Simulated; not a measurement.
# TiHO+ (triplet): correlated methods under varied settings, part 2 of 2

Gaussian basis; the settings change from run to run.

### Step 6. CCSD/def2-SVP

Input file in.yaml:

```yaml
crystal:
  periodic: [false, false, false]
  atoms:
    - {symbol: Ti, position_ang: [0.000000, -0.075060, 0.375924]}
    - {symbol: O, position_ang: [0.000000, 0.139135, -1.216428]}
    - {symbol: H, position_ang: [0.000000, 1.356032, 1.456176]}
basis:
  gaussian: {orbitals: def2-SVP, fitting: {mean_field: def2-universal-jkfit}}
total_charge: 1
magnetization: {spin_polarized: false, initial_magnetization: 2}
hamiltonian: {xc: {name: r2SCAN}, pseudopotentials: {relativity: scalar}}
correlation: {method: ccsd, electrons: outside_noble_gas, diis_vectors: 4}
scf: {omitted_lower_state_checks: [cluster_reference]}
```

The run is started by

```
dft run in.yaml --threads 1 --pin off --events-out ev --progress --plain --max-ram 2393MiB
```

What it wrote:

```text
Functional definition: r2SCAN
  name "r2SCAN"
  cite "Furness, Kaplan, Ning, Perdew & Sun, J. Phys. Chem. Lett. 11, 8208 (2020) doi:10.1021/acs.jpclett.0c02405"
  cite "Furness, Kaplan, Ning, Perdew & Sun, J. Phys. Chem. Lett. 11, 9248 (2020) doi:10.1021/acs.jpclett.0c03077"
  parent r2scan
  parameter k0 = 0.174
  parameter k1 = 0.065
  parameter a1 = 4.9479
  exchange = r2scan_x(k0 = k0, k1 = k1, a1 = a1)
  correlation = r2scan_c
these checks for a lower state are left out or cut short: cluster_reference
359 factors; integrals over basis functions are off by at most 3.8e-1 eV
mean field evaluation 1: about -25231.8611 eV, gradient 1.2e2 eV
mean field evaluation 2: about -25231.8581 eV, gradient 1.2e2 eV
mean field evaluation 4: about -25242.4035 eV, gradient 7.1e1 eV
mean field evaluation 8: about -25260.7868 eV, gradient 2.7e1 eV
mean field evaluation 16: about -25263.6996 eV, gradient 3.7e0 eV
mean field evaluation 32: about -25263.7595 eV, gradient 1.3e-4 eV
mean field evaluation 64: about -25177.1864 eV, gradient 1.2e2 eV
mean field -25263.75954423 eV, -928.4260388593 hartree, gradient 2.2e-6 eV, S^2 2.000000; 6 other end points of the search recorded, 0 dependent functions left out
10 core orbitals not correlated: weight in the atoms' cores, before any rotation towards them, 0.968 or more for the frozen orbitals, at most 0.028 for the correlated occupied ones
reference -25225.79143203 eV, -927.0307364717 hartree; 6, 4 occupied and 34, 36 virtual orbitals, 359 factors
second order -10.41714850 eV of doubles, -1.11819209 eV of singles
cycle   1  -6.33402709 eV  change     4.9e0 eV  update   4.2e-1
cycle   2  -8.68738844 eV  change    -2.4e0 eV  update   3.7e-1
cycle   3  -8.73405293 eV  change   -4.7e-2 eV  update   3.8e-2
cycle   4  -8.69448028 eV  change    4.0e-2 eV  update   1.6e-2
cycle   5  -8.73359182 eV  change   -3.9e-2 eV  update   1.1e-2
cycle   6  -8.74529661 eV  change   -1.2e-2 eV  update   5.2e-3
cycle   7  -8.73858539 eV  change    6.7e-3 eV  update   3.0e-3
cycle   8  -8.74344601 eV  change   -4.9e-3 eV  update   2.5e-3
cycle   9  -8.74409356 eV  change   -6.5e-4 eV  update   1.2e-3
cycle  10  -8.74325236 eV  change    8.4e-4 eV  update   9.4e-4
cycle  11  -8.74572953 eV  change   -2.5e-3 eV  update   6.0e-4
cycle  12  -8.74552870 eV  change    2.0e-4 eV  update   3.4e-4
cycle  13  -8.74565251 eV  change   -1.2e-4 eV  update   1.4e-4
cycle  14  -8.74580362 eV  change   -1.5e-4 eV  update   8.4e-5
cycle  15  -8.74571622 eV  change    8.7e-5 eV  update   4.4e-5
cycle  16  -8.74572335 eV  change   -7.1e-6 eV  update   3.2e-5
cycle  17  -8.74574666 eV  change   -2.3e-5 eV  update   1.4e-5
cycle  18  -8.74571643 eV  change    3.0e-5 eV  update   1.1e-5
cycle  19  -8.74573288 eV  change   -1.6e-5 eV  update   8.5e-6
cycle  20  -8.74572839 eV  change    4.5e-6 eV  update   4.9e-6
Total energy: -25234.53716042 eV, -927.3521360620 hartree
Relativity: scalar
Checks for a lower state left out: cluster_reference
```

Wall time 23 s (1 thread of Arm Neoverse N1, shared host).

From the report: correlation -8.7457 eV; T1 0.035; largest double amplitude 0.06. The orbitals are Kohn-Sham ones, so correlation energy and T1 don't compare with those on Hartree-Fock orbitals.

### Step 7. NEVPT2(6,7)/STO-3G

Input file in.yaml:

```yaml
crystal:
  periodic: [false, false, false]
  atoms:
    - {symbol: Ti, position_ang: [0.000000, -0.075060, 0.375924]}
    - {symbol: O, position_ang: [0.000000, 0.139135, -1.216428]}
    - {symbol: H, position_ang: [0.000000, 1.356032, 1.456176]}
basis:
  gaussian: {orbitals: STO-3G}
total_charge: 1
magnetization: {spin_polarized: false, initial_magnetization: 2}
correlation: {method: sc_nevpt2, electrons: all, active_space: {window: {electrons: 6, orbitals: 7}, states: [{multiplicity: 3, weights: [1, 1, 1]}], root: 1}}
output: {forces: true}
```

Same command.

What it wrote:

```text
Functional definition: HF
  name "HF"
  cite "Fock, Z. Phys. 61, 126 (1930) doi:10.1007/BF01340294"
  parent pbe
  exchange = exact_x
  correlation = 0
475 factors; integrals over basis functions are off by at most 2.0e-7 eV
mean field evaluation 1: about -24851.2369 eV, gradient 6.0e1 eV
mean field evaluation 2: about -24851.2704 eV, gradient 6.0e1 eV
mean field evaluation 4: about -24867.3689 eV, gradient 2.2e1 eV
mean field evaluation 8: about -24869.6181 eV, gradient 7.8e-1 eV
mean field evaluation 16: about -24869.6230 eV, gradient 2.1e-6 eV
mean field evaluation 32: about -24869.6221 eV, gradient 1.1e-1 eV
mean field evaluation 64: about -24869.6230 eV, gradient 3.4e-2 eV
mean field evaluation 96: about -24866.2675 eV, gradient 6.6e-2 eV
mean field evaluation 128: about -24864.8482 eV, gradient 7.6e0 eV
mean field evaluation 160: about -24869.5650 eV, gradient 2.4e0 eV
mean field -24869.62297837 eV, -913.9417872191 hartree, gradient 2.3e-6 eV, S^2 2.000000; 17 other end points of the search recorded, 0 dependent functions left out
reference -24869.62297837 eV, -913.9417872191 hartree; 16, 14 occupied and 8, 10 virtual orbitals, 475 factors
state -24871.00578707 eV, -913.9926045016 hartree
state -24870.47713723 eV, -913.9731769783 hartree
state -24870.44788762 eV, -913.9721020749 hartree
state -24871.00578707 eV, -913.9926045016 hartree; corrected -24873.12163914 eV, -914.0703606310 hartree
state -24870.47713723 eV, -913.9731769783 hartree; corrected -24872.49561615 eV, -914.0473547105 hartree
state -24870.44788762 eV, -913.9721020749 hartree; corrected -24872.46024723 eV, -914.0460549265 hartree
state -24870.45949975 eV, -913.9725288130 hartree
state -24869.65363632 eV, -913.9429138780 hartree
state -24869.38173618 eV, -913.9329217322 hartree
state -24870.45949975 eV, -913.9725288130 hartree; corrected -24873.25783986 eV, -914.0753659152 hartree
state -24869.65363632 eV, -913.9429138780 hartree; corrected -24872.39443368 eV, -914.0436363232 hartree
state -24869.38173618 eV, -913.9329217322 hartree; corrected -24871.92179115 eV, -914.0262670307 hartree
state -24871.00578707 eV, -913.9926045016 hartree; corrected -24873.12163914 eV, -914.0703606310 hartree
state -24870.47713723 eV, -913.9731769783 hartree; corrected -24872.49561615 eV, -914.0473547105 hartree
state -24870.44788762 eV, -913.9721020749 hartree; corrected -24872.46024723 eV, -914.0460549265 hartree
2 active orbitals were swapped for others, from the solution at -24869.82902739 eV, -913.9493593810 hartree to that at -24870.63790526 eV, -913.9790850943 hartree; typed "places" are swapped only where nearly empty or full, and so, without "given_window_search", are "orbital_numbers", "shells" and a window whose orbitals a file names under [Active]
the calculation of the forces begins
Total energy: -24872.49561615 eV, -914.0473547105 hartree
Atom 0 at     0.000000    -0.075060     0.375924 Å, force     0.000000    -0.250807    12.804093 eV/Å
Atom 1 at     0.000000     0.139135    -1.216428 Å, force    -0.000000     1.722004   -11.498537 eV/Å
Atom 2 at     0.000000     1.356032     1.456176 Å, force    -0.000000    -1.471197    -1.305556 eV/Å
Dipole moment:    -0.000000    -0.389685     0.215042 e Å
```

Wall time 37 s (1 thread of Arm Neoverse N1, shared host).

From the report: 625 determinants; active occupations (of the averaged states) 1.65, 1.63, 1.63, 1.00, 0.03, 0.03, 0.02.

### Step 8. BCCD(T)/def2-SVP

Input file in.yaml:

```yaml
crystal:
  periodic: [false, false, false]
  atoms:
    - {symbol: Ti, position_ang: [0.000000, -0.075060, 0.375924]}
    - {symbol: O, position_ang: [0.000000, 0.139135, -1.216428]}
    - {symbol: H, position_ang: [0.000000, 1.356032, 1.456176]}
basis:
  gaussian: {orbitals: def2-SVP}
total_charge: 1
magnetization: {spin_polarized: false, initial_magnetization: 2}
hamiltonian: {xc: {name: B3LYP}}
correlation: {method: bccd_t, electrons: valence}
output: {forces: true}
```

Same command.

What it wrote:

```text
Functional definition: B3LYP
  name "B3LYP"
  cite "Stephens, Devlin, Chabalowski & Frisch, J. Phys. Chem. 98, 11623 (1994) doi:10.1021/j100096a001"
  cite "Becke, Phys. Rev. A 38, 3098 (1988) doi:10.1103/PhysRevA.38.3098"
  cite "Lee, Yang & Parr, Phys. Rev. B 37, 785 (1988) doi:10.1103/PhysRevB.37.785"
  cite "Vosko, Wilk & Nusair, Can. J. Phys. 58, 1200 (1980) doi:10.1139/p80-159"
  parameter a0 = 0.2
  parameter ax = 0.72
  parameter ac = 0.81
  exchange = (1 - a0 - ax)*slater_x + ax*b88_x + a0*exact_x
  correlation = (1 - ac)*vwn_rpa_c + ac*lyp_c
532 factors; integrals over basis functions are off by at most 1.4e-3 eV
mean field evaluation 1: about -25132.4588 eV, gradient 1.2e2 eV
mean field evaluation 2: about -25132.5320 eV, gradient 1.2e2 eV
mean field evaluation 4: about -25145.2025 eV, gradient 6.6e1 eV
mean field evaluation 8: about -25163.8095 eV, gradient 3.2e0 eV
mean field evaluation 16: about -25163.8843 eV, gradient 1.9e-1 eV
mean field evaluation 32: about -25163.8844 eV, gradient 5.6e-6 eV
mean field evaluation 64: about -25089.6799 eV, gradient 9.0e1 eV
mean field -25163.88442914 eV, -924.7556960775 hartree, gradient 5.6e-6 eV, S^2 2.000000; 4 other end points of the search recorded, 0 dependent functions left out
mean field evaluation 96: about -25125.1437 eV, gradient 2.7e0 eV
unrestricted determinant -25125.43102042 eV, -923.3425593716 hartree, S^2 2.5053
6 core orbitals not correlated: weight in the atoms' cores, before any rotation towards them, 1.000 or more for the frozen orbitals, at most 0.000 for the correlated occupied ones
reference -25124.09234706 eV, -923.2933640332 hartree; 10, 8 occupied and 34, 36 virtual orbitals, 532 factors
second order -14.48916670 eV of doubles, -1.03512193 eV of singles
cycle   1  -9.32245451 eV  change     6.0e0 eV  update   4.1e-1
cycle   2  -12.76096135 eV  change    -3.4e0 eV  update   4.8e-1
cycle   3  -13.02685395 eV  change   -2.7e-1 eV  update   7.0e-2
cycle   4  -12.93152862 eV  change    9.5e-2 eV  update   3.1e-2
cycle   5  -12.95597848 eV  change   -2.4e-2 eV  update   1.4e-2
cycle   6  -12.97457148 eV  change   -1.9e-2 eV  update   9.3e-3
cycle   7  -12.97099558 eV  change    3.6e-3 eV  update   5.5e-3
cycle   8  -12.97231175 eV  change   -1.3e-3 eV  update   4.4e-3
cycle   9  -12.97630785 eV  change   -4.0e-3 eV  update   2.6e-3
cycle  10  -12.97771193 eV  change   -1.4e-3 eV  update   1.4e-3
cycle  11  -12.97792535 eV  change   -2.1e-4 eV  update   7.1e-4
cycle  12  -12.97794361 eV  change   -1.8e-5 eV  update   4.1e-4
cycle  13  -12.97817667 eV  change   -2.3e-4 eV  update   2.2e-4
cycle  14  -12.97794831 eV  change    2.3e-4 eV  update   1.5e-4
cycle  15  -12.97804403 eV  change   -9.6e-5 eV  update   7.4e-5
cycle  16  -12.97811056 eV  change   -6.7e-5 eV  update   4.3e-5
cycle  17  -12.97806214 eV  change    4.8e-5 eV  update   2.6e-5
cycle  18  -12.97810863 eV  change   -4.6e-5 eV  update   1.8e-5
cycle  19  -12.97809091 eV  change    1.8e-5 eV  update   1.4e-5
cycle  20  -12.97808263 eV  change    8.3e-6 eV  update   8.9e-6
cycle  21  -12.97809045 eV  change   -7.8e-6 eV  update   5.3e-6
cycle  22  -12.97808628 eV  change    4.2e-6 eV  update   3.8e-6
cycle  23  -12.97808745 eV  change   -1.2e-6 eV  update   2.2e-6
cycle  24  -12.97808896 eV  change   -1.5e-6 eV  update   1.6e-6
cycle  25  -12.97808829 eV  change    6.7e-7 eV  update   8.7e-7
cycle  26  -12.97808753 eV  change    7.6e-7 eV  update   4.6e-7
cycle  27  -12.97808736 eV  change    1.7e-7 eV  update   2.8e-7
cycle  28  -12.97808756 eV  change   -2.0e-7 eV  update   2.1e-7
cycle  29  -12.97808749 eV  change    6.9e-8 eV  update   1.4e-7
cycle  30  -12.97808750 eV  change   -3.9e-9 eV  update   1.1e-7
cycle  31  -12.97808761 eV  change   -1.2e-7 eV  update   7.3e-8
perturbative correction -1.07930734 eV, -0.0396638131 hartree
the calculation of the forces begins
Total energy: -25138.14974202 eV, -923.8099637692 hartree
Atom 0 at     0.000000    -0.075060     0.375924 Å, force     0.000000    -1.675317    -1.608906 eV/Å
Atom 1 at     0.000000     0.139135    -1.216428 Å, force    -0.000000     0.033898     0.479352 eV/Å
Atom 2 at     0.000000     1.356032     1.456176 Å, force     0.000000     1.641419     1.129554 eV/Å
Dipole moment:    -0.000000    -0.165102     1.300786 e Å
```

Wall time 49 s (1 thread of Arm Neoverse N1, shared host); peak memory 0.27 GiB.

From the report: correlation -14.0574 eV; largest double amplitude 0.06.

### Step 9. The runs in one table

```
                                             level         correlated  functions  energy (eV)  time
                                HF (ROHF)/def2-SVP                            50  -25125.1283  11 s
  BCCD(T) on ROHF/def2-SVP (beside a point charge)            valence         50  -25141.7474  14 s
                               MP2 on UHF/def2-SVP  outside noble gas         50  -25132.0151   3 s
                                HF (ROHF)/def2-SVP                            50  -25125.1282   7 s
CCSD/def2-SVP (on r2SCAN orbitals, relativity set)  outside noble gas         50  -25234.5372  23 s
 NEVPT2(6,7)/STO-3G (excited root 1 of an average)                all         24  -24872.4956  37 s
              BCCD(T)/def2-SVP (on B3LYP orbitals)            valence         50  -25138.1497  49 s
```

### Step 10. Results

This closing draws on all 2 parts.

```
quantity                                       value
    runs                                           7
quickest                    MP2 on UHF/def2-SVP, 3 s
 slowest  BCCD(T)/def2-SVP (on B3LYP orbitals), 49 s
```

**Reading.** Total energies in different bases, with other cores or another treatment of relativity can't be set against each other. BCCD(T)/def2-SVP (on B3LYP orbitals) took 16 times as long as MP2 on UHF/def2-SVP; the jobs differ in more than the method.
